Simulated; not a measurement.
# W: stress in a strained cell

Aim: deform W (zz strain of -3 %) and compute stress, forces and field gradients with LAPW, PAW and all-electron datasets made for the crystal.

Computed with an electronic-structure code (DFT LDA, scalar-relativistic, unless a step's input says otherwise).

### 1 Starting point

The structure is cubic, space group Fm-3m (No. 225). The conventional cell has a = 4.060 Å, b = 4.060 Å, c = 4.060 Å, α = 90.00°, β = 90.00°, γ = 90.00°. W (site symmetry m-3m) is surrounded by 12 W at 2.87 Å.

As a file:

```cif
data_structure
_symmetry_space_group_name_H-M 'P 1'
_symmetry_Int_Tables_number 1
_cell_length_a 2.8709
_cell_length_b 2.8709
_cell_length_c 2.8709
_cell_angle_alpha 60.000
_cell_angle_beta 60.000
_cell_angle_gamma 60.000
_cell_volume 16.73
loop_
_atom_site_label
_atom_site_type_symbol
_atom_site_fract_x
_atom_site_fract_y
_atom_site_fract_z
_atom_site_occupancy
W1 W 0.00000 0.00000 0.00000 1
```

### 2 The deformed structure

Space group Fm-3m before, I4/mmm after.

### 3 All-electron LAPW

File input.yaml:

```yaml
crystal:
  lattice:
    - [0.0, 2.03, 1.9691]
    - [2.03, 0.0, 1.9691]
    - [2.03, 2.03, 0.0]
  atoms:
    - { symbol: W, position: [0.0, 0.0, 0.0] }
kpoints:
  mp_grid: { grid: [14, 14, 14] }
  band_path:
    path:
      - [0.0, 0.0, 0.0]
      - [0.0, 0.5, 0.5]
      - [0.25, 0.75, 0.5]
      - [0.0, 0.5, 0.0]
      - [0.0, 0.0, 0.0]
      - [0.5, 0.5, 0.0]
      - [0.3828515251, 0.6171484749, 0.0]
      - [-0.3828515251, 0.3828515251, 0.0]
      - [0.0, 0.0, 0.0]
    npoints: 5
scf:
  occupations: { method: fermi_dirac, width: 0.05 }
hamiltonian:
  xc: lda
  pseudopotentials: { kind: all_electron, lapw: { basis_error: 0.00025 } }
output:
  forces: true
  stress: true
  eigenvalues: true
```

Command:

```sh
$ dft run input.yaml --threads 1 --pin off --max-ram 3072MiB --backend cpu --events-out ev --progress --plain --runs-dir out
```

The log of the run, shortened:

```text
LAPW: plane waves up to 8.970 Å⁻¹, error target 2.5e-4 eV per atom; small_component_spin mean_spin; W in spheres of 1.414 Å, 44 of its electrons in bands, Dirac shells []
[...]
Pseudopotentials: kind: all_electron
Pseudopotential: W, LAPW, valence charge 44, Koelling and Harmon's equation, gaussian nucleus
Functional definition: SPW92
[...]
Crystal: 1 atoms, lattice volume = 16.229 Å³
Basis set: ecut = 306.53559875028697 eV, 181 PW (Γ), exchange–correlation at level 2
Bands: 27, of which v1, the nominal top of the filled ones, is band 22 counted from 1 (21 counted from 0)
Symmetry: 16 space group operations
Space group: I4/mmm (ITA 139), of the structure as read, at distance tolerance 2.5e-5 Å
k-points: 244 of 2744
[...]
SCF iter   1: F=—  HF=-438947.134471 eV  |F-HF|=—  |Δ(HF+E_count)|=         —  Δρ=3.08e-2  dr2=7.94e-2  ethr=1.79e-4  ⟨swp⟩=3.0  Hψ=40696  notcnv=0
[...]
the basis was enlarged: its passes take 1.4 MiB over the memory plan, 1 of 1 planned eigensolver slots
[...]
SCF iter   9: F=-438946.925868 eV  HF=-438946.925868 eV  |F-HF|=3.90e-9  |Δ(HF+E_count)|=   2.54e-8  Δρ=9.13e-6  dr2=1.04e-8  ethr=2.31e-10  ⟨swp⟩=2.0  Hψ=19328  notcnv=0
[...]
NSCF: frozen V_eff on 41 k-points
SCF converged after 9 iterations
Free energy (F): -438946.925868 eV
[...]
E sigma→0 (E₀):  -438946.921183 eV
Entropy (-TS):   -0.009370 eV (-9.370 meV/atom)
Fermi energy:    27.594015 eV
[...]
--- Forces (eV/Å), atoms counted from 1 ---
  atom   1  W     -0.00000000     0.00000000    -0.00000000
[...]
--- Stress (GPa, compression-positive) ---
       -6.805477       0.000000       0.000000
        0.000000      -6.805477      -0.000000
        0.000000      -0.000000     -16.438219
  P = ⅓ Tr σ = -10.0164 GPa (-100.164 kbar)
--- Band table (eV; the first three rows and the last of 244) ---
[...]
```

Run time: 32 s. Hardware: 1 thread of Intel Xeon Platinum 8488C (Sapphire Rapids), shared host; peak memory 0.61 GiB.

In short: pressure -10.02 GPa; no gap.

### 4 PAW on the default files

File input.yaml:

```yaml
crystal:
  lattice:
    - [0.0, 2.03, 1.9691]
    - [2.03, 0.0, 1.9691]
    - [2.03, 2.03, 0.0]
  atoms:
    - { symbol: W, position: [0.0, 0.0, 0.0] }
kpoints:
  mp_grid: { grid: [14, 14, 14] }
scf:
  occupations: { method: fermi_dirac, width: 0.05 }
hamiltonian:
  xc: lda
  pseudopotentials: { kind: paw }
output:
  forces: true
  stress: true
  eigenvalues: true
  efg: { contact_densities: true }
```

Command:

```sh
$ dft run input.yaml --threads 1 --pin off --max-ram 3072MiB --backend cpu --events-out ev --progress --plain --runs-dir out
```

The log of the run, shortened:

```text
W: output.efg is read without spin–orbit coupling, which moves field gradients at and beside such atoms by some per cent and up to a factor of two; PAW files take it under magnetization.noncollinear and magnetization.spin_orbit
[...]
Pseudopotentials: kind: paw
Pseudopotential: W, paw, valence charge 14, recommended cutoff 420 eV (normal)
[... 1 set-up line as earlier in the session ...]
[...]
Crystal: 1 atoms, lattice volume = 16.229 Å³
Basis set: ecut = 420 eV, 323 PW (Γ)
Bands: 11, of which v1, the nominal top of the filled ones, is band 7 counted from 1 (6 counted from 0)
[... 2 set-up lines as earlier in the session ...]
k-points: 244 of 2744
[...]
SCF iter   1: F=—  HF=-10129.351938 eV  |F-HF|=—  |Δ(HF+E_count)|=         —  Δρ=7.38e-3  dr2=7.02e-3  ethr=1.77e-3  ⟨swp⟩=5.2  Hψ=14407  notcnv=0
[...]
SCF converged after 6 iterations
Free energy (F): -10129.349276 eV
[...]
E sigma→0 (E₀):  -10129.344592 eV
Entropy (-TS):   -0.009369 eV (-9.369 meV/atom)
Fermi energy:    21.210987 eV
[...]
--- Forces (eV/Å), atoms counted from 1 ---
  atom   1  W      0.00000000     0.00000000     0.00000000
[...]
--- Stress (GPa, compression-positive) ---
       -6.851602       0.000000       0.000000
        0.000000      -6.851602       0.000000
        0.000000       0.000000     -16.483632
  P = ⅓ Tr σ = -10.0623 GPa (-100.623 kbar)
--- PAW observables at the nuclei: V_zz in 10²¹ V/m², potentials from the cell's mean, atoms counted from 1 ---
  atom   1  W  V_zz =    +2.273814   η = 0.0000   by run symmetry: allowed
            electrostatic potential = -14820.956184 V   contact ρ = 8788776.141639 e/Å³
--- Band table (eV; the first three rows and the last of 244) ---
  k-point 0: bands = ["-52.3570", "-15.9992", "-15.9992", "-15.9737", "12.2050", "20.4803", "20.4803", "20.8697", "23.4404", "24.0219", "34.1463"]
[...]
```

It took 2.8 s on 1 thread of Intel Xeon Platinum 8488C (Sapphire Rapids), shared host; peak memory 0.41 GiB.

Read from it: pressure -10.06 GPa; no gap; Vzz W 2.27 (η = 0.00) (10²¹ V/m²).

### 5 Datasets made for this crystal

Edit input.yaml of step 4 so:

```diff
@@ -13,3 +13,3 @@
   xc: lda
-  pseudopotentials: { kind: paw }
+  pseudopotentials: { kind: all_electron, datasets: crystal }
 output:
```

Command:

```sh
$ dft run input.yaml --threads 1 --pin off --max-ram 3072MiB --backend cpu --events-out ev --progress --plain --runs-dir out
```

The log of the run, shortened:

```text
[...]
W: output.efg is read without spin–orbit coupling, which moves field gradients at and beside such atoms by some per cent and up to a factor of two; PAW files take it under magnetization.noncollinear and magnetization.spin_orbit
[...]
[... 1 set-up line as earlier in the session ...]
Pseudopotential: W, paw, valence charge 28, recommended cutoff 300 eV (normal), Koelling and Harmon's equation, gaussian nucleus
[... 1 set-up line as earlier in the session ...]
[...]
Crystal: 1 atoms, lattice volume = 16.229 Å³
Basis set: ecut = 300 eV, 173 PW (Γ)
Bands: 7, of which v1, the nominal top of the filled ones, is band 3 counted from 1 (2 counted from 0)
[... 2 set-up lines as earlier in the session ...]
k-points: 244 of 2744
[...]
Fermi energy:    27.594007 eV
[...]
  The terms above E_closure are by the made datasets' own strengths, without shells solved beside the bands.
--- Forces (eV/Å), atoms counted from 1 ---
  atom   1  W      0.00000000     0.00000000     0.00000000
[...]
--- Stress (GPa, compression-positive) ---
       -6.802625       0.000000       0.000000
        0.000000      -6.802625       0.000000
        0.000000       0.000000     -16.434729
  P = ⅓ Tr σ = -10.0133 GPa (-100.133 kbar)
  It holds what live shells' own plane waves past their cutoff add
--- PAW observables at the nuclei: V_zz in 10²¹ V/m², potentials from the cell's mean, atoms counted from 1 ---
  atom   1  W  V_zz =    +2.181240   η = 0.0000   by run symmetry: allowed
            electrostatic potential = -14814.871840 V   contact ρ = 8784140.702287 e/Å³
--- Band table (eV; the first three rows and the last of 244) ---
  k-point 0: bands = ["18.5882", "26.8626", "26.8626", "27.2522", "29.8232"]
[...]
```

Run time: 8.5 s. Hardware: 1 thread of Intel Xeon Platinum 8488C (Sapphire Rapids), shared host; peak memory 0.49 GiB.

This run gives: pressure -10.01 GPa; no gap; Vzz W 2.18 (η = 0.00) (10²¹ V/m²).

### 6 Stress and forces compared

Stress (GPa, compression positive):

```
          method     xx     yy      zz    yz    xz    xy
            LAPW  -6.81  -6.81  -16.44  0.00  0.00  0.00
             PAW  -6.85  -6.85  -16.48  0.00  0.00  0.00
crystal datasets  -6.80  -6.80  -16.43  0.00  0.00  0.00
```

| method | pressure (GPa) | Vzz W (10²¹ V/m²) | SCF cycles, all passes |
| --- | --- | --- | --- |
| LAPW | -10.02 | – | 9 |
| PAW | -10.06 | 2.27 | 6 |
| crystal datasets | -10.01 | 2.18 | 7 |

### 7 Summary of results

| quantity | value |
| --- | --- |
| pressure | LAPW -10.02, PAW -10.06, crystal datasets -10.01 GPa |
| largest shear or deviatoric stress (LAPW) | 6.42 GPa |

**Reading.** The largest part of the stress beyond the pressure is 6.42 GPa in size, in the zz component. No run of the undeformed cell stands beside it, so the pressure holds what the given cell had before the change. PAW: stress within 0.05 GPa of LAPW. Crystal datasets: stress within 0.01 GPa of LAPW. Spin-orbit coupling is left out, though the cell holds W; in elements this heavy it can shift bands and gaps by tenths of an eV.
